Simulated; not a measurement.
# NaB: a listed cell, distorted in several ways, part 2 of 2

How do energy, forces, pressure and gap of NaB change under further strains and shifts, swapped elements, distortions that keep the symmetry, other functionals? Each case is one self-consistent run.

DFT PBE, scalar-relativistic, plane waves, PAW. Earlier steps stand in the parts before.

## Step 7: One element swapped: B → Tl, first probe

The change: Tl takes all sites of B, and lengths are scaled by 1.146 as a first guess of the size; strain xx, yy, zz, yz, xz, xy = -0.1, -0.1, -0.1, +0.0, +0.0, +0.0 %.

input.yaml reads:

```yaml
crystal:
  lattice:
    - [0.0, 3.0741721523, 3.0741721523]
    - [3.0741721523, 0.0, 3.0741721523]
    - [3.0741721523, 3.0741721523, 0.0]
  atoms:
    - { symbol: Na, position: [0.0, 0.0, 0.0] }
    - { symbol: Tl, position: [0.5, 0.5, 0.5] }
basis:
  ecutwfc: 420
kpoints:
  mp_grid: { grid: [6, 6, 6] }
hamiltonian:
  xc: pbe
scf:
  occupations: { method: gaussian, width: 0.1 }
output:
  forces: true
  stress: true
  eigenvalues: true
```

Launch:

```bash
> dft run input.yaml --threads 1 --pin off --max-ram 1331MiB --backend cpu --events-out ev --progress --plain --runs-dir out
```

Output, shortened:

```text
Warning: RAYON_NUM_THREADS=1 ignored (pool sized by the plan → 1); use --threads N
[...]
Pseudopotentials: kind: paw
Pseudopotential: Na, paw, valence charge 9, recommended cutoff 420 eV (normal), Na.paw
Pseudopotential: Tl, paw, valence charge 13, recommended cutoff 420 eV (normal), Tl.paw
Functional definition: PBE
[...]
Crystal: 2 atoms, lattice volume = 58.105 Å³
Basis set: ecut = 420 eV, 1139 PW (Γ), exchange–correlation on 60×60×60 points (8 copies of the dense FFT grid, shifted against one another)
Bands: 15, of which v1, the nominal top of the filled ones, is band 11 counted from 1 (10 counted from 0)
Symmetry: 48 space group operations
Space group: Fm-3m (ITA 225), of the structure as read, at distance tolerance 3.9e-5 Å
k-points: 16 of 216
[...]
SCF iter   1: F=—  HF=-12930.403474 eV  |F-HF|=—  |Δ(HF+E_count)|=         —  Δρ=1.99e-3  dr2=1.71e-3  ethr=1.77e-3  ⟨swp⟩=5.6  Hψ=1166  notcnv=0
[...]
SCF iter   6: F=-12930.402028 eV  HF=-12930.402028 eV  |F-HF|=4.80e-8  |Δ(HF+E_count)|=   2.00e-7  Δρ=1.29e-5  dr2=7.91e-8  ethr=4.55e-10  ⟨swp⟩=5.6  Hψ=1037  notcnv=0
[...]
SCF converged after 6 iterations
Free energy (F): -12930.402028 eV
[...]
E sigma→0 (E₀):  -12930.398044 eV
Entropy (-TS):   -0.007967 eV (-3.983 meV/atom)
Fermi energy:    6.374928 eV
[...]
--- Forces (eV/Å), atoms counted from 1 ---
  atom   1  Na    -0.00000000     0.00000000    -0.00000000
  atom   2  Tl     0.00000000    -0.00000000    -0.00000000
[...]
--- Stress (GPa, compression-positive) ---
        2.628265      -0.000000       0.000000
       -0.000000       2.628265       0.000000
        0.000000      -0.000000       2.628265
  P = ⅓ Tr σ = 2.6283 GPa (26.283 kbar)
--- Band table (eV; the first three rows and the last of 16) ---
  k-point 0: bands = ["-46.2051", "-18.1328", "-18.1328", "-18.1328", "-5.3993", "-5.3993", "-5.3775", "-5.3775", "-5.3775", "-1.5789", "10.4916", "10.4916", "10.4916", "12.3673", "14.0406"]
[...]
```

Run time: 0.56 s. Hardware: 1 thread of an x86-64 CPU, shared host; peak memory 0.41 GiB.

## Step 8: One element swapped: B → Tl

input.yaml, as its differences from that of step 7:

```diff
@@ -11,3 +11,3 @@
 kpoints:
-  mp_grid: { grid: [6, 6, 6] }
+  mp_grid: { grid: [12, 12, 12] }
 hamiltonian:
```

Launch:

```bash
> dft run input.yaml --threads 1 --pin off --max-ram 1331MiB --backend cpu --events-out ev --progress --plain --runs-dir out
```

Output, shortened:

```text
Warning: RAYON_NUM_THREADS=1 ignored (pool sized by the plan → 1); use --threads N
[...]
[... 4 set-up lines as earlier in the session ...]
[...]
Crystal: 2 atoms, lattice volume = 58.105 Å³
Basis set: ecut = 420 eV, 1139 PW (Γ), exchange–correlation on 60×60×60 points (8 copies of the dense FFT grid, shifted against one another)
Bands: 15, of which v1, the nominal top of the filled ones, is band 11 counted from 1 (10 counted from 0)
[... 2 set-up lines as earlier in the session ...]
k-points: 72 of 1728
[...]
SCF iter   1: F=—  HF=-12930.424966 eV  |F-HF|=—  |Δ(HF+E_count)|=         —  Δρ=1.74e-3  dr2=1.43e-3  ethr=1.77e-3  ⟨swp⟩=5.7  Hψ=5325  notcnv=0
[...]
SCF iter   6: F=-12930.423498 eV  HF=-12930.423498 eV  |F-HF|=4.20e-8  |Δ(HF+E_count)|=   2.42e-7  Δρ=9.25e-6  dr2=3.86e-8  ethr=4.55e-10  ⟨swp⟩=5.8  Hψ=4387  notcnv=0
[...]
SCF converged after 6 iterations
Free energy (F): -12930.423498 eV
[...]
E sigma→0 (E₀):  -12930.421209 eV
Entropy (-TS):   -0.004578 eV (-2.289 meV/atom)
Fermi energy:    6.391214 eV
[...]
--- Forces (eV/Å), atoms counted from 1 ---
  atom   1  Na    -0.00000000     0.00000000    -0.00000000
  atom   2  Tl     0.00000000    -0.00000000     0.00000000
[...]
--- Stress (GPa, compression-positive) ---
        2.387089       0.000000      -0.000000
        0.000000       2.387089       0.000000
       -0.000000       0.000000       2.387089
  P = ⅓ Tr σ = 2.3871 GPa (23.871 kbar)
--- Band table (eV; the first three rows and the last of 72) ---
  k-point 0: bands = ["-46.1917", "-18.1195", "-18.1195", "-18.1195", "-5.4188", "-5.4188", "-5.3971", "-5.3971", "-5.3971", "-1.5865", "10.4848", "10.4848", "10.4848", "12.3612", "14.0364"]
[...]
```

Wall time 1.1 s (1 thread of an x86-64 CPU, shared host); peak memory 0.47 GiB.

## Step 9: A change within a subgroup

Against the listed cell: strain xx, yy, zz, yz, xz, xy = +4.5, -4.5, -4.5, +0.0, +0.0, +0.0 %.

input.yaml reads:

```yaml
crystal:
  lattice:
    - [0.0, 2.5629607015, 2.5629607015]
    - [2.8045089116, 0.0, 2.5629607015]
    - [2.8045089116, 2.5629607015, 0.0]
  atoms:
    - { symbol: Na, position: [0.0, 0.0, 0.0] }
    - { symbol: B, position: [0.5, 0.5, 0.5] }
basis:
  ecutwfc: 420
kpoints:
  mp_grid: { grid: [12, 12, 12] }
hamiltonian:
  xc: pbe
scf:
  occupations: { method: gaussian, width: 0.1 }
output:
  forces: true
  stress: true
  eigenvalues: true
```

Launch:

```bash
> dft run input.yaml --threads 1 --pin off --max-ram 1331MiB --backend cpu --events-out ev --progress --plain --runs-dir out
```

Output, shortened:

```text
Warning: RAYON_NUM_THREADS=1 ignored (pool sized by the plan → 1); use --threads N
[...]
[... 4 set-up lines as earlier in the session ...]
[...]
Crystal: 2 atoms, lattice volume = 36.844 Å³
Basis set: ecut = 420 eV, 717 PW (Γ), exchange–correlation on 50×54×54 points (8 copies of the dense FFT grid, shifted against one another)
Bands: 10, of which v1, the nominal top of the filled ones, is band 6 counted from 1 (5 counted from 0)
Symmetry: 16 space group operations
Space group: I4/mmm (ITA 139), of the structure as read, at distance tolerance 3.3e-5 Å
k-points: 163 of 1728
[...]
SCF iter   1: F=—  HF=-1638.568290 eV  |F-HF|=—  |Δ(HF+E_count)|=         —  Δρ=5.13e-3  dr2=1.30e-2  ethr=1.77e-3  ⟨swp⟩=5.2  Hψ=9052  notcnv=0
[...]
SCF iter   6: F=-1638.564518 eV  HF=-1638.564518 eV  |F-HF|=5.61e-9  |Δ(HF+E_count)|=   3.88e-8  Δρ=6.13e-6  dr2=1.83e-8  ethr=8.33e-10  ⟨swp⟩=5.4  Hψ=7132  notcnv=0
[...]
SCF converged after 6 iterations
Free energy (F): -1638.564518 eV
[...]
E sigma→0 (E₀):  -1638.561771 eV
Entropy (-TS):   -0.005493 eV (-2.747 meV/atom)
Fermi energy:    3.003257 eV
[...]
--- Forces (eV/Å), atoms counted from 1 ---
  atom   1  Na     0.00000000    -0.00000000    -0.00000000
  atom   2  B      0.00000000    -0.00000000    -0.00000000
[...]
--- Stress (GPa, compression-positive) ---
       -2.794682      -0.000000       0.000000
       -0.000000       4.586556       0.000000
        0.000000      -0.000000       4.586556
  P = ⅓ Tr σ = 2.1261 GPa (21.261 kbar)
--- Band table (eV; the first three rows and the last of 163) ---
  k-point 0: bands = ["-48.0644", "-19.9883", "-19.9883", "-19.9731", "-4.3043", "5.4746", "5.4746", "5.4838", "10.7786", "13.0431"]
[...]
```

It took 1.2 s on 1 thread of an x86-64 CPU, shared host; peak memory 0.46 GiB.

## Step 10: Functional and cell changed: LDA

What differs from the listed cell: strain xx, yy, zz, yz, xz, xy = +2.3, +2.3, +2.3, +0.0, +0.0, +0.0 %.

input.yaml reads:

```yaml
crystal:
  lattice:
    - [0.0, 2.746027406, 2.746027406]
    - [2.746027406, 0.0, 2.746027406]
    - [2.746027406, 2.746027406, 0.0]
  atoms:
    - { symbol: Na, position: [0.0, 0.0, 0.0] }
    - { symbol: B, position: [0.5, 0.5, 0.5] }
basis:
  ecutwfc: 420
kpoints:
  mp_grid: { grid: [14, 14, 14] }
hamiltonian:
  xc: lda
scf:
  occupations: { method: gaussian, width: 0.1 }
output:
  forces: true
  stress: true
  eigenvalues: true
  populations: true
```

Launch:

```bash
> dft run input.yaml --threads 1 --pin off --max-ram 1331MiB --backend cpu --events-out ev --progress --plain --runs-dir out
```

Output, shortened:

```text
Warning: RAYON_NUM_THREADS=1 ignored (pool sized by the plan → 1); use --threads N
[...]
[... 3 set-up lines as earlier in the session ...]
Functional definition: SPW92
[...]
Crystal: 2 atoms, lattice volume = 41.414 Å³
Basis set: ecut = 420 eV, 869 PW (Γ)
Bands: 10, of which v1, the nominal top of the filled ones, is band 6 counted from 1 (5 counted from 0)
[... 2 set-up lines as earlier in the session ...]
k-points: 104 of 2744
[...]
SCF iter   1: F=—  HF=-1612.390547 eV  |F-HF|=—  |Δ(HF+E_count)|=         —  Δρ=6.44e-3  dr2=7.88e-3  ethr=1.77e-3  ⟨swp⟩=4.8  Hψ=5728  notcnv=0
[...]
SCF iter   6: F=-1612.384523 eV  HF=-1612.384523 eV  |F-HF|=1.89e-8  |Δ(HF+E_count)|=   4.72e-8  Δρ=6.16e-6  dr2=2.53e-8  ethr=8.33e-10  ⟨swp⟩=4.3  Hψ=2675  notcnv=0
[...]
SCF converged after 6 iterations
Free energy (F): -1612.384523 eV
[...]
E sigma→0 (E₀):  -1612.381380 eV
Entropy (-TS):   -0.006286 eV (-3.143 meV/atom)
Fermi energy:    2.078221 eV
[...]
--- Forces (eV/Å), atoms counted from 1 ---
  atom   1  Na    -0.00000000    -0.00000000     0.00000000
  atom   2  B      0.00000000    -0.00000000    -0.00000000
[...]
--- Stress (GPa, compression-positive) ---
       -3.784046      -0.000000       0.000000
        0.000000      -3.784046       0.000000
       -0.000000       0.000000      -3.784046
  P = ⅓ Tr σ = -3.7840 GPa (-37.840 kbar)
--- Band table (eV; the first three rows and the last of 104) ---
  k-point 0: bands = ["-48.5730", "-21.0826", "-21.0826", "-21.0826", "-4.7876", "4.3004", "4.3004", "4.3004", "8.8343", "11.9664"]
[...]
--- Löwdin populations: 2 sites ---
  site symbol       q [e]
     0     Na      8.3925
     1      B      3.5824
  spilling = 0.002087 (of n_electrons = 12.000000)
```

Run time: 1.4 s. Hardware: 1 thread of an x86-64 CPU, shared host; peak memory 0.42 GiB.

Site by site:

| atom | Löwdin electrons |
| --- | --- |
| Na1 | 8.39 |
| B2 | 3.58 |

## Step 11: Summary of results

What follows sums up all 2 parts.

| step | case | energy (meV/atom) | pressure (GPa) | largest force (eV/Å) | gap on the mesh (eV) |
| --- | --- | --- | --- | --- | --- |
| 2 | a distortion that keeps the symmetry | +0.0 | -2.2 | 0.00 | 0.00 |
| 3 | functional and cell changed: r2SCAN | n/a | -0.1 | 0.00 | 0.00 |
| 5 | substitution of an element, cell strained: B → Al | n/a | 1.8 | 0.00 | 0.00 |
| 6 | a distortion that keeps the symmetry | -5.9 | -1.8 | 0.00 | 0.00 |
| 8 | one element swapped: B → Tl | n/a | 2.4 | 0.00 | 0.00 |
| 9 | a change within a subgroup | +14.5* | 2.1 | 0.00 | 0.00 |
| 10 | functional and cell changed: LDA | n/a | -3.8 | 0.00 | 0.00 |

Energies are counted from step 2, with the smearing taken to zero; a star marks another k mesh, which can shift energies by itself, so starred rows don't rank against the others. Other atoms or functionals have another zero of energy (n/a). A gap of 0.00 means none on the mesh at this level.

The distorted cells of the listed formula and level show no gap on the mesh. Spin-orbit coupling is left out for Tl.
